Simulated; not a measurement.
**CdS: response to strain**

CdS is deformed so: zz strain of -2 %. What stress and forces result, by LAPW, PAW and all-electron datasets made for the crystal?

Computed with an electronic-structure code (DFT PBE, scalar-relativistic, unless a step's input says otherwise).

## 1. Starting point

The structure is cubic, space group F-43m (No. 216). Conventional cell: a = 5.886 Å, b = 5.886 Å, c = 5.886 Å, α = 90.00°, β = 90.00°, γ = 90.00°. Around Cd (site symmetry -43m) lie 4 S at 2.55 Å. S (site symmetry -43m) is surrounded by 4 Cd at 2.55 Å.

Structure file:

```
CELL_PARAMETERS angstrom
0.00000 2.94295 2.94295
2.94295 0.00000 2.94295
2.94295 2.94295 0.00000
ATOMIC_POSITIONS crystal
Cd 0.00000 0.00000 0.00000
S 0.75000 0.75000 0.75000
```

Atoms are numbered in the order of the input: Cd1, S2.

## 2. After the deformation

Space group F-43m before, I-4m2 after.

## 3. All-electron LAPW

The input, input.yaml:

```yaml
crystal:
  lattice:
    - [0.0, 2.9429534649, 2.8840943956]
    - [2.9429534649, 0.0, 2.8840943956]
    - [2.9429534649, 2.9429534649, 0.0]
  atoms:
    - { symbol: Cd, position: [0.0, 0.0, 0.0] }
    - { symbol: S, position: [0.75, 0.75, 0.75] }
kpoints:
  mp_grid: { grid: [7, 7, 7] }
  band_path:
    path:
      - [0.0, 0.0, 0.0]
      - [0.0, 0.5, 0.5]
      - [0.25, 0.75, 0.5]
      - [0.0, 0.5, 0.0]
      - [0.0, 0.0, 0.0]
      - [0.5, 0.5, 0.0]
      - [0.3801541025, 0.6198458975, 0.0]
      - [-0.3801541025, 0.3801541025, 0.0]
      - [0.0, 0.0, 0.0]
    npoints: 5
scf:
  occupations: { method: fermi_dirac, width: 0.02 }
hamiltonian:
  xc: pbe
  pseudopotentials: { kind: all_electron, lapw: { basis_error: 0.0005 } }
output:
  forces: true
  stress: true
  eigenvalues: true
```

Started as:

```console
$ dft run input.yaml --threads 1 --pin off --max-ram 3072MiB --backend cpu --events-out ev --progress --plain --runs-dir out
```

The log of the run, cut to the lines that bear on the results:

```text
LAPW: plane waves up to 8.345 Å⁻¹, error target 5.0e-4 eV per atom; small_component_spin mean_spin; S in spheres of 1.103 Å, 14 of its electrons in bands, Dirac shells []; Cd in spheres of 1.429 Å, 20 of its electrons in bands, Dirac shells []
[...]
Pseudopotentials: kind: all_electron
Pseudopotential: Cd, LAPW, valence charge 20, Koelling and Harmon's equation, gaussian nucleus
Pseudopotential: S, LAPW, valence charge 14, Koelling and Harmon's equation, gaussian nucleus
Functional definition: PBE
[...]
Crystal: 2 atoms, lattice volume = 49.958 Å³
Basis set: ecut = 265.31286634543267 eV, 531 PW (Γ), exchange–correlation at level 2
Bands: 21, of which v1, the nominal top of the filled ones, is band 17 counted from 1 (16 counted from 0)
Symmetry: 8 space group operations
Space group: I-4m2 (ITA 119), of the structure as read, at distance tolerance 3.7e-5 Å
k-points: 40 of 343 (time reversal used)
[...]
SCF iter   1: F=—  HF=-163099.959399 eV  |F-HF|=—  |Δ(HF+E_count)|=         —  Δρ=3.80e-2  dr2=1.47e0  ethr=4.32e-3  ⟨swp⟩=2.0  Hψ=5751  notcnv=0
[...]
the basis was enlarged: its passes take 1.4 MiB over the memory plan, 1 of 1 planned eigensolver slots
[...]
SCF iter   7: F=-163099.412320 eV  HF=-163099.412320 eV  |F-HF|=9.17e-9  |Δ(HF+E_count)|=   1.37e-6  Δρ=4.13e-6  dr2=7.20e-9  ethr=1.41e-9  ⟨swp⟩=3.0  Hψ=2547  notcnv=0
[...]
NSCF: frozen V_eff on 41 k-points
SCF converged after 7 iterations
Free energy (F): -163099.412320 eV
[...]
E sigma→0 (E₀):  -163099.412320 eV
Fermi energy:    8.230130 eV
[...]
--- Forces (eV/Å), atoms counted from 1 ---
  atom   1  Cd     0.00000000    -0.00000000     0.00000000
  atom   2  S     -0.00000000     0.00000000    -0.00000000
[...]
--- Stress (GPa, compression-positive) ---
        2.313232      -0.000000       0.000000
       -0.000000       2.313232       0.000000
        0.000000       0.000000       2.640380
  P = ⅓ Tr σ = 2.4223 GPa (24.223 kbar)
--- Band table (eV; the first three rows and the last of 40) ---
  k-point 0: bands = ["-196.8132", "-141.5887", "-141.5887", "-141.5852", "-93.6481", "-54.7218", "-54.7170", "-54.7170", "-4.6763", "-0.0570", "-0.0570", "-0.0458", "0.4121", "0.4209", "7.6252", "7.6252", "7.6835", "8.7746", "14.1773", "14.1773", "14.1823"]
[...]
```

Wall time 13 s (1 thread of Intel Xeon Platinum 8488C (Sapphire Rapids), shared host); peak memory 0.34 GiB.

This run gives: pressure 2.42 GPa; gap 1.09 eV, direct at Γ.

## 4. Frozen-core PAW

The input, input.yaml:

```yaml
crystal:
  lattice:
    - [0.0, 2.9429534649, 2.8840943956]
    - [2.9429534649, 0.0, 2.8840943956]
    - [2.9429534649, 2.9429534649, 0.0]
  atoms:
    - { symbol: Cd, position: [0.0, 0.0, 0.0] }
    - { symbol: S, position: [0.75, 0.75, 0.75] }
kpoints:
  mp_grid: { grid: [7, 7, 7] }
scf:
  occupations: { method: fermi_dirac, width: 0.02 }
hamiltonian:
  xc: pbe
  pseudopotentials: { kind: paw }
output:
  forces: true
  stress: true
  eigenvalues: true
  efg: { contact_densities: true }
```

Started as:

```console
$ dft run input.yaml --threads 1 --pin off --max-ram 3072MiB --backend cpu --events-out ev --progress --plain --runs-dir out
```

The log of the run:

```text
Cd: output.efg is read without spin–orbit coupling, which moves field gradients at and beside such atoms by some per cent and up to a factor of two; PAW files take it under magnetization.noncollinear and magnetization.spin_orbit
Engine: dft
Pseudopotentials: kind: paw
Pseudopotential: Cd, paw, valence charge 20, recommended cutoff 420 eV (normal)
Pseudopotential: S, paw, valence charge 6, recommended cutoff 420 eV (normal)
[... 1 set-up line as earlier in the session ...]
  parameter kappa = 0.804
  parameter beta = 0.06672455060314922
  exchange = pbe_x(kappa = kappa, mu = beta*pi^2/3)
  correlation = pbe_c(beta = beta)
Crystal: 2 atoms, lattice volume = 49.958 Å³
Basis set: ecut = 420 eV, 957 PW (Γ), exchange–correlation on 60×60×60 points (8 copies of the dense FFT grid, shifted against one another)
Bands: 17, of which v1, the nominal top of the filled ones, is band 13 counted from 1 (12 counted from 0)
[... 2 set-up lines as earlier in the session ...]
k-points: 40 of 343 (time reversal used)
Non-local potential: Cd, projectors of the file, l = 0: 3, l = 1: 2, l = 2: 2, l = 3: 1
Non-local potential: S, projectors of the file, l = 0: 2, l = 1: 2, l = 2: 2
PAW form: soft (Blöchl's): semilocal exchange-correlation on the pseudo side does not see the compensation charge
PAW one-centre angular grid: Cd, 590 points (default); XC on 64 Gauss nodes
PAW one-centre angular grid: S, 110 points (default); XC on 64 Gauss nodes
Initial density: superposition of atomic densities (neutral atoms: chi_scale 0, normalization atom), corrected by the library's trained network
Initial wavefunctions: pseudopotential atomic-orbital guess
Functional: x = pbe(κ = 0.804, μ = 0.2195149727645171), c = pbe(β = 0.06672455060314922)
SCF iter   1: F=—  HF=-9157.811495 eV  |F-HF|=—  |Δ(HF+E_count)|=         —  Δρ=5.77e-4  dr2=2.09e-4  ethr=1.77e-3  ⟨swp⟩=5.9  Hψ=3514  notcnv=0
preconditioner: auto → none  [insulator: Δε(μ)=1.086 eV  Ē_g=12.342 eV  σ=0.020 eV  W_gap=1.00  n_scr=14 (ndim 8)  ℏωp=22.3 eV  f_vac=0.131  D(μ)=0.00/eV (n_scr^D=0)  ε∞_Penn≈4.3]
SCF iter   2: F=—  HF=-9157.812157 eV  |F-HF|=—  |Δ(HF+E_count)|=   6.62e-4  Δρ=3.20e-4  dr2=2.92e-5  ethr=8.04e-7  ⟨swp⟩=2.5  Hψ=1603  notcnv=0
SCF iter   3: F=—  HF=-9157.812189 eV  |F-HF|=—  |Δ(HF+E_count)|=   3.18e-5  Δρ=1.14e-4  dr2=2.91e-6  ethr=1.12e-7  ⟨swp⟩=2.0  Hψ=1000  notcnv=0
SCF iter   4: F=—  HF=-9157.812208 eV  |F-HF|=—  |Δ(HF+E_count)|=   1.91e-5  Δρ=3.21e-5  dr2=2.34e-7  ethr=1.12e-8  ⟨swp⟩=2.0  Hψ=1040  notcnv=0
iter 5 did not close the SCF: its close was put off for the readings that it lacked (scf_convergence_deferred on its scf_iter line)
SCF iter   5: F=-9157.812210 eV  HF=-9157.812210 eV  |F-HF|=4.47e-8  |Δ(HF+E_count)|=   1.91e-6  Δρ=6.38e-6  dr2=2.79e-8  ethr=9.01e-10  ⟨swp⟩=2.0  Hψ=1040  notcnv=0
SCF iter   6: F=-9157.812210 eV  HF=-9157.812210 eV  |F-HF|=2.36e-9  |Δ(HF+E_count)|=   5.69e-8  Δρ=2.81e-6  dr2=2.82e-9  ethr=1.07e-10  ⟨swp⟩=2.0  Hψ=2400  notcnv=0
SCF 1 converged in 6 iterations: F = -9157.812210 eV  dr2 = 2.82e-9
SCF converged after 6 iterations
Free energy (F): -9157.812210 eV
Harris-Foulkes:  -9157.812210 eV  (|F-HF|=2.36e-9)
Internal energy: -9157.812210 eV  (E = F + TS)
E sigma→0 (E₀):  -9157.812210 eV
Fermi energy:    7.398186 eV
--- Per-component energies (eV) ---
  E_band       = -508.695951
  E_kinetic    = 611.843262
  E_local      = -4022.214923  (includes V_loc(G=0)·N_el)
  E_nonlocal   = 62.152259
  E_hartree    = 1846.962009
  E_xc         = -273.899781
  E_vxc        = -309.119569  (∫ρ·V_xc dr)
  E_paw        = -4683.781781  (= ΣΔE_a)
  E_vpaw       = -545.279998  (= ΣTr[D̂ρ^β])
  E_aug_tail   = 0.000016  (compensation charges beyond the density's cutoff)
  E_ewald      = -2698.873273
  E_smearing   = -0.000000  (= −TS)
  E_closure    = -0.000000  (closes the sum)
  Σ components = -9157.812210   (vs F -9157.812210, Δ=0.00e0)
--- Forces (eV/Å), atoms counted from 1 ---
  atom   1  Cd    -0.00000000    -0.00000000    -0.00000000
  atom   2  S      0.00000000     0.00000000     0.00000000
  max |Σ_I F_I| component: 4.16e-17 eV/Å
--- Stress (GPa, compression-positive) ---
        2.279346       0.000000       0.000000
       -0.000000       2.279346       0.000000
       -0.000000       0.000000       2.608512
  P = ⅓ Tr σ = 2.3891 GPa (23.891 kbar)
--- PAW observables at the nuclei: V_zz in 10²¹ V/m², potentials from the cell's mean, atoms counted from 1 ---
  atom   1  Cd V_zz =    +0.666130   η = 0.0000   by run symmetry: allowed
            electrostatic potential = -7704.071158 V   contact ρ = 1035902.050735 e/Å³
  atom   2  S  V_zz =    -0.385738   η = 0.0000   by run symmetry: allowed
            electrostatic potential = -1633.546082 V   contact ρ = 19766.487846 e/Å³
--- Band table (eV; the first three rows and the last of 40) ---
  k-point 0: bands = ["-94.4715", "-55.5474", "-55.5422", "-55.5422", "-5.5091", "-0.8872", "-0.8872", "-0.8758", "-0.4170", "-0.4086", "6.7933", "6.7933", "6.8517", "7.9426", "13.3412", "13.3412", "13.3461"]
  k-point 1: bands = ["-94.4715", "-55.5475", "-55.5423", "-55.5422", "-5.4300", "-0.8592", "-0.8519", "-0.8118", "-0.4169", "-0.4106", "5.5912", "6.6361", "6.6834", "8.9232", "13.0349", "13.5754", "13.6032"]
  k-point 2: bands = ["-94.4715", "-55.5476", "-55.5425", "-55.5423", "-5.2513", "-0.8055", "-0.7956", "-0.5537", "-0.4040", "-0.4036", "3.9395", "6.3098", "6.3739", "9.6921", "13.2203", "13.8253", "13.9373"]
  k-point 39: bands = ["-94.4715", "-55.5480", "-55.5425", "-55.5425", "-4.9544", "-0.6745", "-0.5610", "-0.5408", "-0.3410", "0.1138", "2.9796", "4.6001", "5.0283", "10.6696", "11.4553", "15.7603", "16.6099"]
```

Wall time 3.3 s (1 thread of Intel Xeon Platinum 8488C (Sapphire Rapids), shared host); peak memory 0.41 GiB.

Read from it: pressure 2.39 GPa; gap on the k mesh 1.09 eV (an odd mesh misses the zone boundary); Vzz Cd1 0.67 (η = 0.00), S2 -0.39 (η = 0.00) (10²¹ V/m²).

## 5. All-electron PAW on datasets made for the crystal

Changes to input.yaml since step 4:

```diff
@@ -14,3 +14,3 @@
   xc: pbe
-  pseudopotentials: { kind: paw }
+  pseudopotentials: { kind: all_electron, datasets: crystal }
 output:
```

Started as:

```console
$ dft run input.yaml --threads 1 --pin off --max-ram 3072MiB --backend cpu --events-out ev --progress --plain --runs-dir out
```

The log of the run, cut to the lines that bear on the results:

```text
[...]
Cd: output.efg is read without spin–orbit coupling, which moves field gradients at and beside such atoms by some per cent and up to a factor of two; PAW files take it under magnetization.noncollinear and magnetization.spin_orbit
[...]
[... 1 set-up line as earlier in the session ...]
Pseudopotential: Cd, paw, valence charge 20, recommended cutoff 260 eV (normal), Koelling and Harmon's equation, gaussian nucleus
Pseudopotential: S, paw, valence charge 6, recommended cutoff 260 eV (normal), Koelling and Harmon's equation, gaussian nucleus
[... 1 set-up line as earlier in the session ...]
[...]
Crystal: 2 atoms, lattice volume = 49.958 Å³
Basis set: ecut = 260 eV, 499 PW (Γ), exchange–correlation on 48×48×48 points (8 copies of the dense FFT grid, shifted against one another)
Bands: 13, of which v1, the nominal top of the filled ones, is band 9 counted from 1 (8 counted from 0)
[... 1 set-up line as earlier in the session ...]
[...]
  atom   1  Cd    -0.00000000    -0.00000000     0.00000000
  atom   2  S      0.00000000    -0.00000000     0.00000000
[...]
--- Stress (GPa, compression-positive) ---
        2.310985       0.000000       0.000000
        0.000000       2.310985       0.000000
        0.000000       0.000000       2.638287
  P = ⅓ Tr σ = 2.4201 GPa (24.201 kbar)
  It holds what live shells' own plane waves past their cutoff add
--- PAW observables at the nuclei: V_zz in 10²¹ V/m², potentials from the cell's mean, atoms counted from 1 ---
  atom   1  Cd V_zz =    +0.668484   η = 0.0000   by run symmetry: allowed
            electrostatic potential = -7703.963410 V   contact ρ = 1035882.463100 e/Å³
  atom   2  S  V_zz =    -0.385010   η = 0.0000   by run symmetry: allowed
            electrostatic potential = -1633.432705 V   contact ρ = 19784.582842 e/Å³
--- Band table (eV; the first three rows and the last of 40) ---
  k-point 0: bands = ["-4.6762", "-0.0569", "-0.0569", "-0.0457", "0.4123", "0.4210", "7.6253", "7.6253", "7.6836", "8.7748", "14.1773"]
[...]
```

It took 6.6 s on 1 thread of Intel Xeon Platinum 8488C (Sapphire Rapids), shared host; peak memory 0.55 GiB.

In short: pressure 2.42 GPa; gap on the k mesh 1.09 eV (an odd mesh misses the zone boundary); Vzz Cd1 0.67 (η = 0.00), S2 -0.39 (η = 0.00) (10²¹ V/m²).

## 6. Stress and forces compared

Stress (GPa, compression positive):

| method | xx | yy | zz | yz | xz | xy |
| --- | --- | --- | --- | --- | --- | --- |
| LAPW | 2.31 | 2.31 | 2.64 | 0.00 | 0.00 | 0.00 |
| PAW | 2.28 | 2.28 | 2.61 | 0.00 | 0.00 | 0.00 |
| crystal datasets | 2.31 | 2.31 | 2.64 | 0.00 | 0.00 | 0.00 |

| method | pressure (GPa) | gap on the k mesh (eV) | Vzz Cd1 (10²¹ V/m²) | Vzz S2 (10²¹ V/m²) | SCF cycles, all passes |
| --- | --- | --- | --- | --- | --- |
| LAPW | 2.42 | 1.09 | – | – | 7 |
| PAW | 2.39 | 1.09 | 0.67 | -0.39 | 6 |
| crystal datasets | 2.42 | 1.09 | 0.67 | -0.39 | 8 |

## 7. What came out

| quantity | value |
| --- | --- |
| pressure | LAPW 2.42, PAW 2.39, crystal datasets 2.42 GPa |
| largest shear or deviatoric stress (LAPW) | 0.22 GPa |

In words: The largest part of the stress beyond the pressure is 0.22 GPa in size, in the zz component; the atoms are carried along and not relaxed. No run of the undeformed cell stands beside it, so the pressure holds what the given cell had before the change. PAW: stress within 0.03 GPa of LAPW. Crystal datasets: stress within 0.01 GPa of LAPW.
